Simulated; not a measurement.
# SiGeCl+ (quintet): one geometry, many settings

What do other methods and options give for SiGeCl+ (quintet) at this geometry, and how long do they take?

Method: the settings change from run to run; program: unnamed code, Gaussian basis.

31 further runs of the same task are left out: 15 that didn't finish, 16 set aside as unsound or not needed.

### Step 1. The system

The geometry is a PBE0/def2-TZVP stationary point (not a proven minimum) of the parent state, kept for this charge and spin. No spin-orbit coupling is included. The filled d shell of Ge may be among the frozen orbitals whatever the setting's name suggests; the logs give the count.

3 atoms, charge 1, spin multiplicity 5.

Atoms are counted from 1 here; the program's logs count them from 0.

Bond lengths: Cl1–Si2 2.079 Å, Si2–Ge3 2.394 Å. Angles: Cl1–Si2–Ge3 111.9°.

### Step 2. HF/STO-3G

Contents of in.yaml:

```yaml
crystal:
  periodic: [false, false, false]
  atoms:
    - {symbol: Cl, position_ang: [0.000000, -0.422560, 2.298070]}
    - {symbol: Si, position_ang: [0.000000, 0.938299, 0.726778]}
    - {symbol: Ge, position_ang: [0.000000, -0.156547, -1.402607]}
basis:
  gaussian: {orbitals: STO-3G}
total_charge: 1
magnetization: {spin_polarized: false, initial_magnetization: 4}
hamiltonian: {xc: hf, pseudopotentials: {relativity: scalar}}
accuracy: high
output: {forces: true, orbitals: {seedname: orbitals}}
```

On the command line:

```
$ dft run in.yaml --threads 1 --pin off --events-out ev --progress --plain --max-ram 2393MiB
```

The log of the run:

```text
Functional definition: HF
  name "HF"
  cite "Fock, Z. Phys. 61, 126 (1930) doi:10.1007/BF01340294"
  parent pbe
  exchange = exact_x
  correlation = 0
550 factors; integrals over basis functions are off by at most 5.0e-9 eV
mean field evaluation 1: about -76461.3296 eV, gradient 1.4e1 eV
mean field evaluation 2: about -76461.3759 eV, gradient 1.4e1 eV
mean field evaluation 4: about -76463.5444 eV, gradient 2.6e0 eV
mean field evaluation 8: about -76463.7098 eV, gradient 7.5e-2 eV
mean field evaluation 16: about -76463.7081 eV, gradient 3.1e-4 eV
mean field evaluation 32: about -76463.6846 eV, gradient 8.9e-1 eV
mean field evaluation 64: about -76462.4577 eV, gradient 5.7e0 eV
mean field evaluation 96: about -76463.7081 eV, gradient 9.9e-2 eV
mean field evaluation 128: about -76450.3976 eV, gradient 9.6e0 eV
mean field -76463.73162292 eV, -2809.9903081635 hartree, gradient 2.0e-8 eV, S^2 6.000000; 6 other end points of the search recorded, 0 dependent functions left out
the calculation of the forces begins
reference -76463.73162292 eV, -2809.9903081635 hartree; 33, 29 occupied and 3, 7 virtual orbitals, 550 factors
Total energy: -76463.73162292 eV, -2809.9903081635 hartree
Relativity: scalar
Atom 0 at     0.000000    -0.422560     2.298070 Å, force    -0.000000     0.543750    -0.308673 eV/Å
Atom 1 at     0.000000     0.938299     0.726778 Å, force     0.000000    -1.949206    -2.028118 eV/Å
Atom 2 at     0.000000    -0.156547    -1.402607 Å, force     0.000000     1.405456     2.336791 eV/Å
Dipole moment:     0.000000     0.730667    -0.474591 e Å
```

Wall time 1.8 s (1 thread of Arm Neoverse V2, shared host).

### Step 3. HF/STO-3G

in.yaml: that of step 2 with these lines changed.

```diff
@@ -10,4 +10,3 @@
 magnetization: {spin_polarized: false, initial_magnetization: 4}
-hamiltonian: {xc: hf, pseudopotentials: {relativity: scalar}}
-accuracy: high
+hamiltonian: {xc: hf}
 output: {forces: true, orbitals: {seedname: orbitals}}
```

The command is unchanged.

The log of the run, shortened:

```text
Functional definition: HF
  name "HF"
  cite "Fock, Z. Phys. 61, 126 (1930) doi:10.1007/BF01340294"
  parent pbe
[...]
362 factors; integrals over basis functions are off by at most 1.3e-5 eV
[...]
mean field -75964.48284436 eV, -2791.6432539544 hartree, gradient 3.5e-6 eV, S^2 6.000000; 3 other end points of the search recorded, 0 dependent functions left out
[...]
reference -75964.48284436 eV, -2791.6432539544 hartree; 33, 29 occupied and 3, 7 virtual orbitals, 362 factors
Total energy: -75964.48284436 eV, -2791.6432539544 hartree
Atom 0 at     0.000000    -0.422560     2.298070 Å, force    -0.000000     0.573874    -0.336641 eV/Å
Atom 1 at     0.000000     0.938299     0.726778 Å, force     0.000000    -1.957623    -1.949464 eV/Å
Atom 2 at     0.000000    -0.156547    -1.402607 Å, force     0.000000     1.383749     2.286105 eV/Å
Dipole moment:     0.000000     0.728038    -0.484068 e Å
```

It took 1.4 s on 1 thread of Arm Neoverse V2, shared host.

### Step 4. MP2 on ROHF/cc-pVDZ

in.yaml: that of step 3 with these lines changed.

```diff
@@ -7,6 +7,6 @@
 basis:
-  gaussian: {orbitals: STO-3G}
+  gaussian: {orbitals: cc-pVDZ, point_charges: [{charge: 0.50, position_ang: [2.600, 0.055, -0.011]}]}
 total_charge: 1
 magnetization: {spin_polarized: false, initial_magnetization: 4}
-hamiltonian: {xc: hf}
-output: {forces: true, orbitals: {seedname: orbitals}}
+correlation: {method: mp2, electrons: outside_noble_gas}
+accuracy: high
```

Launched as before.

The log of the run, shortened:

```text
Functional definition: HF
  name "HF"
  cite "Fock, Z. Phys. 61, 126 (1930) doi:10.1007/BF01340294"
  parent pbe
[...]
1279 factors; integrals over basis functions are off by at most 4.4e-9 eV
[...]
mean field -76826.79124692 eV, -2823.3325032549 hartree, gradient 7.6e-8 eV, S^2 6.000000; 9 other end points of the search recorded, 0 dependent functions left out
[...]
24 core orbitals not correlated: weight in the atoms' cores, before any rotation towards them, 1.000 or more for the frozen orbitals, at most 0.000 for the correlated occupied ones
reference -76826.79124692 eV, -2823.3325032549 hartree; 9, 5 occupied and 30, 34 virtual orbitals, 1279 factors
second order -6.34137813 eV of doubles, -0.05010262 eV of singles
Total energy: -76833.18272767 eV, -2823.5673858401 hartree
```

Wall time 10 s (1 thread of Arm Neoverse V2, shared host).

### Step 5. HF/6-31G

Contents of in.yaml:

```yaml
crystal:
  periodic: [false, false, false]
  atoms:
    - {symbol: Cl, position_ang: [0.000000, -0.422560, 2.298070]}
    - {symbol: Si, position_ang: [0.000000, 0.938299, 0.726778]}
    - {symbol: Ge, position_ang: [0.000000, -0.156547, -1.402607]}
basis:
  gaussian: {orbitals: 6-31G}
total_charge: 1
magnetization: {spin_polarized: false, initial_magnetization: 4}
hamiltonian: {xc: hf}
output: {forces: true, orbitals: {seedname: orbitals}}
```

Launched as before.

The log of the run, shortened:

```text
Functional definition: HF
  name "HF"
  cite "Fock, Z. Phys. 61, 126 (1930) doi:10.1007/BF01340294"
  parent pbe
[...]
530 factors; integrals over basis functions are off by at most 3.2e-4 eV
[...]
mean field -76818.11991679 eV, -2823.0138377501 hartree, gradient 1.5e-5 eV, S^2 6.000000; 3 other end points of the search recorded, 0 dependent functions left out
[...]
reference -76818.11991679 eV, -2823.0138377501 hartree; 33, 29 occupied and 22, 26 virtual orbitals, 530 factors
Total energy: -76818.11991679 eV, -2823.0138377501 hartree
Atom 0 at     0.000000    -0.422560     2.298070 Å, force     0.000000    -0.740142     1.068062 eV/Å
Atom 1 at     0.000000     0.938299     0.726778 Å, force     0.000000     0.511331    -1.247744 eV/Å
Atom 2 at     0.000000    -0.156547    -1.402607 Å, force    -0.000000     0.228811     0.179681 eV/Å
Dipole moment:    -0.000000     0.449032    -0.810576 e Å
```

Run time: 2.6 s. Hardware: 1 thread of Arm Neoverse V2, shared host.

### Step 6. NEVPT2(4,5)/cc-pVDZ

Contents of in.yaml:

```yaml
crystal:
  periodic: [false, false, false]
  atoms:
    - {symbol: Cl, position_ang: [0.000000, -0.422560, 2.298070]}
    - {symbol: Si, position_ang: [0.000000, 0.938299, 0.726778]}
    - {symbol: Ge, position_ang: [0.000000, -0.156547, -1.402607]}
basis:
  gaussian: {orbitals: cc-pVDZ}
total_charge: 1
magnetization: {spin_polarized: false, initial_magnetization: 4}
correlation: {method: sc_nevpt2, electrons: outside_noble_gas, active_space: {window: {electrons: 4, orbitals: 5}, states: [{multiplicity: 5, weights: [1, 0.5]}], root: 0}}
accuracy: high
scf: {lower_state_search: off}
output: {forces: true}
```

Launched as before.

The log of the run, shortened:

```text
Functional definition: HF
  name "HF"
  cite "Fock, Z. Phys. 61, 126 (1930) doi:10.1007/BF01340294"
  parent pbe
[...]
1279 factors; integrals over basis functions are off by at most 4.4e-9 eV
[...]
mean field -76829.04315973 eV, -2823.4152595241 hartree, gradient 3.5e-8 eV, S^2 6.000000; 0 other end points of the search recorded, 0 dependent functions left out
reference -76829.04315973 eV, -2823.4152595241 hartree; 33, 29 occupied and 30, 34 virtual orbitals, 1279 factors
state -76828.99992039 eV, -2823.4136705079 hartree
state -76827.96210463 eV, -2823.3755314820 hartree
state -76828.99992039 eV, -2823.4136705079 hartree; corrected -76835.34673420 eV, -2823.6469116134 hartree
state -76827.96210463 eV, -2823.3755314820 hartree; corrected -76834.06744690 eV, -2823.5998986721 hartree
[...]
Total energy: -76835.34673420 eV, -2823.6469116134 hartree
Atom 0 at     0.000000    -0.422560     2.298070 Å, force    -0.000000     0.772784    -0.536289 eV/Å
Atom 1 at     0.000000     0.938299     0.726778 Å, force     0.000000    -1.468681    -0.374686 eV/Å
Atom 2 at     0.000000    -0.156547    -1.402607 Å, force    -0.000000     0.695897     0.910975 eV/Å
Dipole moment:    -0.000000     0.368276    -0.225953 e Å
Checks for a lower state left out: stability, starts, cluster_reference, orbital_swaps, neighbouring_geometries, increment
```

It took 9.5 s on 1 thread of Arm Neoverse V2, shared host; peak memory 0.25 GiB.

From the report: 2 determinants; active occupations (of the averaged states) 1.00, 1.00, 1.00, 0.67, 0.33.

### Step 7. NEVPT4(SD)(10,7)/STO-3G

Contents of in.yaml:

```yaml
crystal:
  periodic: [false, false, false]
  atoms:
    - {symbol: Cl, position_ang: [0.000000, -0.422560, 2.298070]}
    - {symbol: Si, position_ang: [0.000000, 0.938299, 0.726778]}
    - {symbol: Ge, position_ang: [0.000000, -0.156547, -1.402607]}
basis:
  gaussian: {orbitals: STO-3G, point_charges: [{charge: 0.50, position_ang: [2.681, 0.995, 0.817]}]}
total_charge: 1
magnetization: {spin_polarized: false, initial_magnetization: 4}
correlation: {method: fic_nevpt4_sd, electrons: outside_noble_gas, active_space: {window: {electrons: 10, orbitals: 7}}}
```

Same command.

The log of the run:

```text
Functional definition: HF
  name "HF"
  cite "Fock, Z. Phys. 61, 126 (1930) doi:10.1007/BF01340294"
  parent pbe
  exchange = exact_x
  correlation = 0
362 factors; integrals over basis functions are off by at most 1.3e-5 eV
mean field evaluation 1: about -75959.7467 eV, gradient 1.3e1 eV
mean field evaluation 2: about -75959.7701 eV, gradient 1.3e1 eV
mean field evaluation 4: about -75961.9090 eV, gradient 2.6e0 eV
mean field evaluation 8: about -75962.1137 eV, gradient 3.0e-1 eV
mean field evaluation 16: about -75962.0698 eV, gradient 7.2e-1 eV
mean field evaluation 32: about -75962.0847 eV, gradient 1.2e0 eV
mean field -75962.12337125 eV, -2791.5565449169 hartree, gradient 6.5e-6 eV, S^2 6.000000; 6 other end points of the search recorded, 0 dependent functions left out
reference -75962.12337125 eV, -2791.5565449169 hartree; 33, 29 occupied and 3, 7 virtual orbitals, 362 factors
state -75962.14823737 eV, -2791.5574587300 hartree
state -75962.14823737 eV, -2791.5574587300 hartree; corrected -75963.65252612 eV, -2791.6127403221 hartree
Total energy: -75963.65252612 eV, -2791.6127403221 hartree
```

Wall time 1.9 s (1 thread of Arm Neoverse V2, shared host).

From the report: 35 determinants; active occupations 2.00, 2.00, 2.00, 1.00, 1.00, 1.00, 1.00.

### Step 8. CCSD/def2-mTZVP

Contents of in.yaml:

```yaml
crystal:
  periodic: [false, false, false]
  atoms:
    - {symbol: Cl, position_ang: [0.000000, -0.422560, 2.298070]}
    - {symbol: Si, position_ang: [0.000000, 0.938299, 0.726778]}
    - {symbol: Ge, position_ang: [0.000000, -0.156547, -1.402607]}
basis:
  gaussian: {orbitals: def2-mTZVP}
total_charge: 1
magnetization: {spin_polarized: false, initial_magnetization: 4}
hamiltonian: {xc: {name: B3LYP}, pseudopotentials: {relativity: scalar}}
correlation: {method: ccsd, electrons: outside_noble_gas}
```

Launched as before.

The log of the run, shortened:

```text
Functional definition: B3LYP
  name "B3LYP"
  cite "Stephens, Devlin, Chabalowski & Frisch, J. Phys. Chem. 98, 11623 (1994) doi:10.1021/j100096a001"
  cite "Becke, Phys. Rev. A 38, 3098 (1988) doi:10.1103/PhysRevA.38.3098"
  cite "Lee, Yang & Parr, Phys. Rev. B 37, 785 (1988) doi:10.1103/PhysRevB.37.785"
  cite "Vosko, Wilk & Nusair, Can. J. Phys. 58, 1200 (1980) doi:10.1139/p80-159"
[...]
702 factors; integrals over basis functions are off by at most 1.3e-3 eV
[...]
mean field -77424.78037400 eV, -2845.3081983435 hartree, gradient 6.9e-7 eV, S^2 6.000000; 8 other end points of the search recorded, 0 dependent functions left out
[...]
24 core orbitals not correlated: weight in the atoms' cores, before any rotation towards them, 0.999 or more for the frozen orbitals, at most 0.000 for the correlated occupied ones
reference -77344.63031593 eV, -2842.3627380372 hartree; 9, 5 occupied and 47, 51 virtual orbitals, 702 factors
second order -7.05685628 eV of doubles, -0.50362343 eV of singles
cycle   1  -7.69507622 eV  change   -1.4e-1 eV  update   9.2e-2
[...]
cycle  15  -7.97554852 eV  change   -7.2e-7 eV  update   8.5e-6
Total energy: -77352.60586445 eV, -2842.6558340391 hartree
Relativity: scalar
```

Wall time 20 s (1 thread of Arm Neoverse V2, shared host).

From the report: correlation -7.9755 eV; T1 0.028; largest double amplitude 0.07. The orbitals are Kohn-Sham ones, so correlation energy and T1 don't compare with those on Hartree-Fock orbitals.

### Step 9. NEVPT2(6,8)/cc-pVDZ

Contents of in.yaml:

```yaml
crystal:
  periodic: [false, false, false]
  atoms:
    - {symbol: Cl, position_ang: [0.000000, -0.422560, 2.298070]}
    - {symbol: Si, position_ang: [0.000000, 0.938299, 0.726778]}
    - {symbol: Ge, position_ang: [0.000000, -0.156547, -1.402607]}
basis:
  gaussian: {orbitals: cc-pVDZ}
total_charge: 1
magnetization: {spin_polarized: false, initial_magnetization: 4}
correlation: {method: sc_nevpt2, electrons: outside_noble_gas, active_space: {window: {electrons: 6, orbitals: 8}, states: [{multiplicity: 5, weights: [1, 1, 0.5]}], root: 2}}
accuracy: high
scf: {lower_state_search: light}
output: {forces: true}
```

Launched as before.

The log of the run, shortened:

```text
Functional definition: HF
  name "HF"
  cite "Fock, Z. Phys. 61, 126 (1930) doi:10.1007/BF01340294"
  parent pbe
[...]
1279 factors; integrals over basis functions are off by at most 4.4e-9 eV
[...]
mean field -76829.04315973 eV, -2823.4152595241 hartree, gradient 3.5e-8 eV, S^2 6.000000; 13 other end points of the search recorded, 0 dependent functions left out
reference -76829.04315973 eV, -2823.4152595241 hartree; 33, 29 occupied and 30, 34 virtual orbitals, 1279 factors
state -76830.06696057 eV, -2823.4528835112 hartree
state -76828.65181474 eV, -2823.4008778612 hartree
state -76827.67192016 eV, -2823.3648673994 hartree
state -76830.06696057 eV, -2823.4528835112 hartree; corrected -76835.53222775 eV, -2823.6537283756 hartree
state -76828.65181474 eV, -2823.4008778612 hartree; corrected -76834.17542086 eV, -2823.6038666420 hartree
state -76827.67192016 eV, -2823.3648673994 hartree; corrected -76833.13410130 eV, -2823.5655988540 hartree
[...]
Total energy: -76833.13410130 eV, -2823.5655988540 hartree
Atom 0 at     0.000000    -0.422560     2.298070 Å, force    -0.000000     0.702196    -0.955505 eV/Å
Atom 1 at     0.000000     0.938299     0.726778 Å, force    -0.000000     0.624872     3.356651 eV/Å
Atom 2 at     0.000000    -0.156547    -1.402607 Å, force     0.000000    -1.327068    -2.401146 eV/Å
Dipole moment:     0.000000     0.376647    -0.264567 e Å
```

Wall time 34 s (1 thread of Arm Neoverse V2, shared host); peak memory 0.31 GiB.

From the report: 232 determinants; active occupations (of the averaged states) 1.90, 1.06, 0.99, 0.83, 0.61, 0.58, 0.02, 0.01.

### Step 10. HF/def2-SVP

Contents of in.yaml:

```yaml
crystal:
  periodic: [false, false, false]
  atoms:
    - {symbol: Cl, position_ang: [0.000000, -0.422560, 2.298070]}
    - {symbol: Si, position_ang: [0.000000, 0.938299, 0.726778]}
    - {symbol: Ge, position_ang: [0.000000, -0.156547, -1.402607]}
basis:
  gaussian: {orbitals: def2-SVP}
total_charge: 1
magnetization: {spin_polarized: true, initial_magnetization: 4}
hamiltonian: {xc: hf}
scf: {lower_state_search: off}
output: {forces: true, orbitals: {seedname: orbitals}}
```

Launched as before.

The log of the run, shortened:

```text
Functional definition: HF
  name "HF"
  cite "Fock, Z. Phys. 61, 126 (1930) doi:10.1007/BF01340294"
  parent pbe
[...]
640 factors; integrals over basis functions are off by at most 1.1e-3 eV
[...]
mean field -76816.16999479 eV, -2822.9421794383 hartree, gradient 2.9e-6 eV, S^2 6.013308; 0 other end points of the search recorded, 0 dependent functions left out
[...]
reference -76816.16999479 eV, -2822.9421794383 hartree; 33, 29 occupied and 35, 39 virtual orbitals, 640 factors
Total energy: -76816.16999479 eV, -2822.9421794383 hartree
Atom 0 at     0.000000    -0.422560     2.298070 Å, force     0.000000     0.869073    -0.751329 eV/Å
Atom 1 at     0.000000     0.938299     0.726778 Å, force    -0.000000    -1.448974    -0.063139 eV/Å
Atom 2 at     0.000000    -0.156547    -1.402607 Å, force     0.000000     0.579901     0.814468 eV/Å
Dipole moment:    -0.000000     0.390297    -0.500692 e Å
Checks for a lower state left out: stability, starts, cluster_reference, orbital_swaps, neighbouring_geometries, increment
```

Wall time 0.99 s (1 thread of Arm Neoverse V2, shared host).

From the report: ⟨S²⟩ of the determinant 6.013 (pure quintet: 6.00).

### Step 11. All runs side by side

```tsv
level	correlated	functions	energy (eV)	time
HF/STO-3G (relativity set)		36	-76463.7316	1.8 s
HF/STO-3G		36	-75964.4828	1.4 s
MP2 on ROHF/cc-pVDZ (beside a point charge)	outside noble gas	63	-76833.1827	10 s
HF/6-31G		55	-76818.1199	2.6 s
NEVPT2(4,5)/cc-pVDZ (lowest root of an average)	outside noble gas	63	-76835.3467	9.5 s
NEVPT4(SD)(10,7)/STO-3G (beside a point charge)	outside noble gas	36	-75963.6525	1.9 s
CCSD/def2-mTZVP (on B3LYP orbitals, relativity set)	outside noble gas	80	-77352.6059	20 s
NEVPT2(6,8)/cc-pVDZ (excited root 2 of an average)	outside noble gas	63	-76833.1341	34 s
HF/def2-SVP		68	-76816.1700	0.99 s
```

### Step 12. What came out

| quantity | value |
| --- | --- |
| runs | 9 |
| quickest | HF/def2-SVP, 0.99 s |
| slowest | NEVPT2(6,8)/cc-pVDZ (excited root 2 of an average), 34 s |

In words: Total energies in different bases, with other cores or another treatment of relativity can't be set against each other. NEVPT2(6,8)/cc-pVDZ (excited root 2 of an average) took 34 times as long as HF/def2-SVP; the jobs differ in more than the method.
